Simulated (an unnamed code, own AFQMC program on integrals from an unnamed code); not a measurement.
# GeH₄+ (doublet): AFQMC on the coupled-cluster ladder at distance Ge1–H3 = 2.547 Å, cc-pVDZ, part 2 of 2

unnamed code, Gaussian basis, and an in-house AFQMC program on its integrals; all values are calculated; cc-pVDZ, frozen cores.

### 9 CCSDT(Q) on UHF

in.yaml reads:

```yaml
crystal:
  periodic: [false, false, false]
  atoms:
    - {symbol: Ge, position_ang: [0.004698, 0.008489, -0.008509]}
    - {symbol: H, position_ang: [0.566001, 1.042414, 1.024082]}
    - {symbol: H, position_ang: [-0.922535, -1.666936, 1.670895]}
    - {symbol: H, position_ang: [-0.554526, 1.039306, -1.045327]}
    - {symbol: H, position_ang: [0.572481, -1.026564, -1.036417]}
basis:
  gaussian: {orbitals: cc-pVDZ}
total_charge: 1
magnetization: {spin_polarized: true, initial_magnetization: 1}
correlation: {method: ccsdt_q, electrons: outside_noble_gas}
```

Launch:

```bash
> dft run in.yaml --threads 1 --pin off --events-out ev --progress --plain --max-ram 1382MiB
```

Output (excerpt; [...] marks lines left out):

```text
Functional definition: HF
  name "HF"
  cite "Fock, Z. Phys. 61, 126 (1930) doi:10.1007/BF01340294"
  parent pbe
[...]
918 factors; integrals over basis functions are off by at most 1.8e-7 eV
[...]
mean field -56523.98518008 eV, -2077.2181420348 hartree, gradient 3.0e-6 eV, S^2 0.757278; 2 other end points of the search recorded, 0 dependent functions left out
determinant -56523.98518008 eV, -2077.2181420348 hartree, with singles and doubles -56527.07141971 eV, -2077.3315592493 hartree
determinant -56521.48355803 eV, -2077.1262091199 hartree, with singles and doubles -56524.20909048 eV, -2077.2263705903 hartree
14 core orbitals not correlated: weight in the atoms' cores, before any rotation towards them, 0.999 or more for the frozen orbitals, at most 0.000 for the correlated occupied ones
reference -56523.98518008 eV, -2077.2181420348 hartree; 4, 3 occupied and 29, 30 virtual orbitals, 918 factors
second order -2.35188106 eV of doubles, -0.00000000 eV of singles
cycle   1  -2.84877235 eV  change   -5.0e-1 eV  update   6.0e-2
[...]
cycle  20  -3.14787007 eV  change    2.8e-7 eV  update   4.2e-7
perturbative correction -0.00144591 eV, -0.0000531362 hartree
Total energy: -56527.13449607 eV, -2077.3338772625 hartree
```

It took 6 s on 1 thread of Intel Xeon 6975P-C (Granite Rapids), shared host.

From the report: ⟨S²⟩ of the determinant 0.757 (pure doublet: 0.75); correlation -3.1493 eV; T1 0.015; largest double amplitude 0.05.

### 10 Phaseless AFQMC, CISD trial on UHF

It reads the integrals that the CCSD(T) run on this determinant wrote.

Launch:

```bash
> afqmc ham --method phaseless --trial cisd --walkers 60 --populations 1 --least-time 40 --time-step 0.005 --steps-per-block 50 --equilibration-blocks 40 --max-blocks 300 --target-error 0.00064 --factor-cut 1e-05 --start spin_pure --seed 4736 --release-times 0.24,0.51,0.99,1.62,2.4 --release-step 0.03 --release-every 4 --taylor-order 6
```

Output:

```text
orbitals 33  electrons 4 3  factors 253 of 497
reference energy -2077.21813869 Eh
CCSD correlation -0.11295835 Eh in 15 cycles, weight of the determinant in the CISD state 0.9240
energy of the start -2077.331031 Eh
 block  time / (1/Eh)  mean weight  energy / Eh
     1     0.250  1.0005  -2077.330324
     2     0.500  1.0001  -2077.330454
     3     0.750  1.0006  -2077.331209
     4     1.000  0.9996  -2077.331864
     5     1.250  1.0002  -2077.332865
     6     1.500  0.9999  -2077.333183
     7     1.750  0.9997  -2077.332839
     8     2.000  0.9989  -2077.332822
     9     2.250  1.0011  -2077.332880
    10     2.500  0.9998  -2077.334033
    11     2.750  1.0007  -2077.333262
    16     4.000  1.0011  -2077.334036
    21     5.250  0.9993  -2077.334564
    26     6.500  1.0005  -2077.333148
    31     7.750  1.0003  -2077.333083
    36     9.000  0.9999  -2077.336118
    41    10.250  1.0004  -2077.334307
    46    11.500  0.9985  -2077.333512
    51    12.750  1.0012  -2077.334880
    56    14.000  0.9980  -2077.333762
    61    15.250  0.9977  -2077.332623
    66    16.500  0.9992  -2077.333791
    71    17.750  0.9993  -2077.333985
    76    19.000  0.9992  -2077.334044
    81    20.250  1.0011  -2077.334235
    86    21.500  1.0006  -2077.334966
    91    22.750  0.9990  -2077.335895
    96    24.000  1.0015  -2077.333461
   101    25.250  1.0009  -2077.331814
   106    26.500  1.0007  -2077.332129
   111    27.750  0.9991  -2077.333486
   116    29.000  1.0004  -2077.336450
   121    30.250  0.9989  -2077.336117
   126    31.500  0.9983  -2077.333898
   131    32.750  1.0012  -2077.331711
   136    34.000  0.9992  -2077.333589
   141    35.250  1.0003  -2077.333725
   146    36.500  0.9988  -2077.334785
   151    37.750  0.9991  -2077.332186
   156    39.000  1.0002  -2077.333384
   161    40.250  0.9985  -2077.332483
   166    41.500  0.9992  -2077.334309
   171    42.750  1.0003  -2077.332404
   176    44.000  0.9997  -2077.334737
   181    45.250  1.0006  -2077.334787
   186    46.500  0.9990  -2077.332495
   191    47.750  0.9992  -2077.332285
   196    49.000  0.9997  -2077.333130
blocks merged  error / Eh  count
     1  0.000107  160
     2  0.000135  80
     4  0.000160  40
     8  0.000206  20
    16  0.000187  10
released: time / (1/Eh)  energy / Eh  error  mean overlap
  0.24  -2077.333953  0.000169  1.0087
  0.51  -2077.333756  0.000140  1.0137
  0.99  -2077.333883  0.000192  1.0044
  1.62  -2077.333913  0.000164  0.9929
  2.40  -2077.333826  0.000233  0.9864
energy -2077.333837 +/- 0.000206 Eh
```

Energy -56527.1334 ± 0.0056 eV. The run doesn't count as converged. Caveats: constraint bias not in the error; error not settled.

### 11 Phaseless AFQMC, single-determinant trial on UHF

It reads the integrals that the CCSD(T) run on this determinant wrote.

Launch:

```bash
> afqmc ham --method phaseless --trial hf --walkers 120 --populations 1 --least-time 40 --time-step 0.005 --steps-per-block 20 --equilibration-blocks 160 --max-blocks 600 --target-error 0.0019200000000000003 --factor-cut 1e-05 --start spin_pure --seed 7717 --taylor-order 6
```

Output:

```text
orbitals 33  electrons 4 3  factors 253 of 497
reference energy -2077.21813869 Eh
CCSD correlation -0.11295835 Eh in 15 cycles, weight of the determinant in the CISD state 0.9240
energy of the start -2077.218241 Eh
 block  time / (1/Eh)  mean weight  energy / Eh
     1     0.100  1.0001  -2077.236019
     2     0.200  1.0018  -2077.249851
     3     0.300  0.9998  -2077.260403
     4     0.400  1.0009  -2077.272736
     5     0.500  1.0003  -2077.278340
     6     0.600  1.0003  -2077.285958
     7     0.700  0.9996  -2077.291893
     8     0.800  1.0002  -2077.292966
     9     0.900  1.0000  -2077.304663
    10     1.000  0.9991  -2077.307948
    15     1.500  0.9995  -2077.322670
    29     2.900  1.0004  -2077.333649
    43     4.300  1.0005  -2077.335100
    57     5.700  1.0012  -2077.321670
    71     7.100  0.9993  -2077.333908
    85     8.500  0.9986  -2077.331484
    99     9.900  1.0019  -2077.350346
   113    11.300  1.0007  -2077.334740
   127    12.700  0.9997  -2077.345763
   141    14.100  1.0005  -2077.336533
   155    15.500  0.9991  -2077.336407
   169    16.900  0.9997  -2077.326232
   183    18.300  1.0001  -2077.337532
   197    19.700  1.0006  -2077.322624
   211    21.100  0.9978  -2077.331626
   225    22.500  0.9990  -2077.334725
   239    23.900  0.9989  -2077.322867
   253    25.300  0.9987  -2077.330059
   267    26.700  1.0002  -2077.345957
   281    28.100  1.0014  -2077.341217
   295    29.500  0.9987  -2077.330502
   309    30.900  0.9999  -2077.332663
   323    32.300  0.9998  -2077.339664
   337    33.700  0.9998  -2077.329434
   351    35.100  0.9995  -2077.341613
   365    36.500  1.0018  -2077.342051
   379    37.900  1.0005  -2077.329052
   393    39.300  1.0002  -2077.331438
   407    40.700  0.9936  -2077.343301
   421    42.100  0.9995  -2077.339836
   435    43.500  0.9991  -2077.336595
   449    44.900  1.0009  -2077.328495
   463    46.300  1.0008  -2077.330001
   477    47.700  1.0001  -2077.329823
   491    49.100  1.0017  -2077.347268
   505    50.500  0.9994  -2077.341636
   519    51.900  1.0005  -2077.331626
   533    53.300  0.9986  -2077.369580
   547    54.700  1.0009  -2077.342240
blocks merged  error / Eh  count
     1  0.000441  400
     2  0.000554  200
     4  0.000702  100
     8  0.000840  50
    16  0.000934  25
    32  0.001220  12
energy -2077.336781 +/- 0.000934 Eh
```

Energy -56527.2135 ± 0.0254 eV. Caveats: constraint bias not in the error. The error still grows with block length (0.0228 to 0.0332 eV), so the bar may be too small.

### 12 Phaseless AFQMC, single-determinant trial on UHF (settings varied)

It reads the integrals that the CCSD(T) run on this determinant wrote.

Launch:

```bash
> afqmc ham --method phaseless --trial hf --walkers 20 --populations 1 --least-time 40 --time-step 0.02 --steps-per-block 5 --equilibration-blocks 100 --max-blocks 600 --target-error 0.00128 --factor-cut 1e-05 --start determinant --seed 6031 --taylor-order 6
```

Output:

```text
orbitals 33  electrons 4 3  factors 253 of 497
reference energy -2077.21813869 Eh
CCSD correlation -0.11295835 Eh in 15 cycles, weight of the determinant in the CISD state 0.9240
energy of the start -2077.218139 Eh
 block  time / (1/Eh)  mean weight  energy / Eh
     1     0.100  0.9978  -2077.238337
     2     0.200  1.0061  -2077.254088
     3     0.300  1.0098  -2077.261206
     4     0.400  1.0084  -2077.276203
     5     0.500  1.0058  -2077.286864
     6     0.600  1.0017  -2077.287790
     7     0.700  1.0140  -2077.297430
     8     0.800  1.0019  -2077.308490
     9     0.900  1.0087  -2077.305099
    10     1.000  1.0065  -2077.309764
    18     1.800  1.0084  -2077.345887
    35     3.500  1.0092  -2077.321226
    52     5.200  1.0006  -2077.313920
    69     6.900  0.9977  -2077.334272
    86     8.600  0.9872  -2077.321611
   103    10.300  1.0055  -2077.334810
   120    12.000  1.0023  -2077.333215
   137    13.700  1.0027  -2077.315234
   154    15.400  0.9915  -2077.320601
   171    17.100  1.0045  -2077.327734
   188    18.800  0.9933  -2077.321645
   205    20.500  1.0033  -2077.385470
   222    22.200  0.9941  -2077.343246
   239    23.900  0.9970  -2077.325415
   256    25.600  0.9985  -2077.338647
   273    27.300  1.0028  -2077.331725
   290    29.000  1.0125  -2077.315345
   307    30.700  0.9953  -2077.320782
   324    32.400  0.9998  -2077.320932
   341    34.100  0.9882  -2077.352459
   358    35.800  0.9945  -2077.351584
   375    37.500  1.0036  -2077.331531
   392    39.200  1.0022  -2077.321143
   409    40.900  1.0079  -2077.343170
   426    42.600  0.9896  -2077.330296
   443    44.300  1.0029  -2077.328244
   460    46.000  1.0045  -2077.304702
   477    47.700  1.0123  -2077.331541
   494    49.400  0.9950  -2077.330982
   511    51.100  0.9973  -2077.331952
   528    52.800  1.0055  -2077.334403
   545    54.500  1.0073  -2077.314031
   562    56.200  1.0014  -2077.367512
   579    57.900  0.9973  -2077.351632
   596    59.600  0.9891  -2077.309634
   613    61.300  1.0045  -2077.339822
   630    63.000  0.9935  -2077.335485
   647    64.700  0.9923  -2077.318221
   664    66.400  1.0142  -2077.336199
   681    68.100  1.0137  -2077.312834
   698    69.800  1.0003  -2077.340600
blocks merged  error / Eh  count
     1  0.000712  600
     2  0.000965  300
     4  0.001291  150
     8  0.001662  75
    16  0.002036  37
    32  0.001968  18
    64  0.002305  9
energy -2077.330375 +/- 0.002036 Eh
```

Energy -56527.0392 ± 0.0554 eV. Caveats: constraint bias not in the error; error above the target.

### 13 AFQMC on the ladder

On the UHF determinant, counted from CCSDT(Q) (a yardstick, not exact):

| level | energy (eV) | from CCSDT(Q) (kJ/mol) | statistical error (kJ/mol) |
| --- | --- | --- | --- |
| HF | -56523.9851 | +303.9 |  |
| MP2 | -56526.3369 | +77.0 |  |
| CCSD | -56527.0588 | +7.3 |  |
| CCSD(T) | -56527.1148 | +1.9 |  |
| CCSDT(Q) | -56527.1345 | 0.0 |  |
| Phaseless AFQMC, single-determinant trial, step 0.005, 120 walkers | -56527.2135 | -7.6 | 2.5 |
| Phaseless AFQMC, single-determinant trial, step 0.02, 20 walkers | -56527.0392 | +9.2 | 5.3 |

The functionals' totals stand on their own zeros and serve differences with other points: PBE -56560.843 eV; r2SCAN -56569.147 eV; PBE0 -56562.341 eV; B3LYP -56571.013 eV; wB97M-V -56565.820 eV; B2PLYP -56557.939 eV.

### 14 Results

What follows sums up all 2 parts.

```
                                                      quantity              value
                                  CCSD(T) on UHF from CCSDT(Q)        +1.9 kJ/mol
Phaseless AFQMC, single-determinant trial on UHF from CCSDT(Q)  -7.6 ± 2.5 kJ/mol
```

Error bars are statistical and leave out the constraint, the time step and what remains of the start.
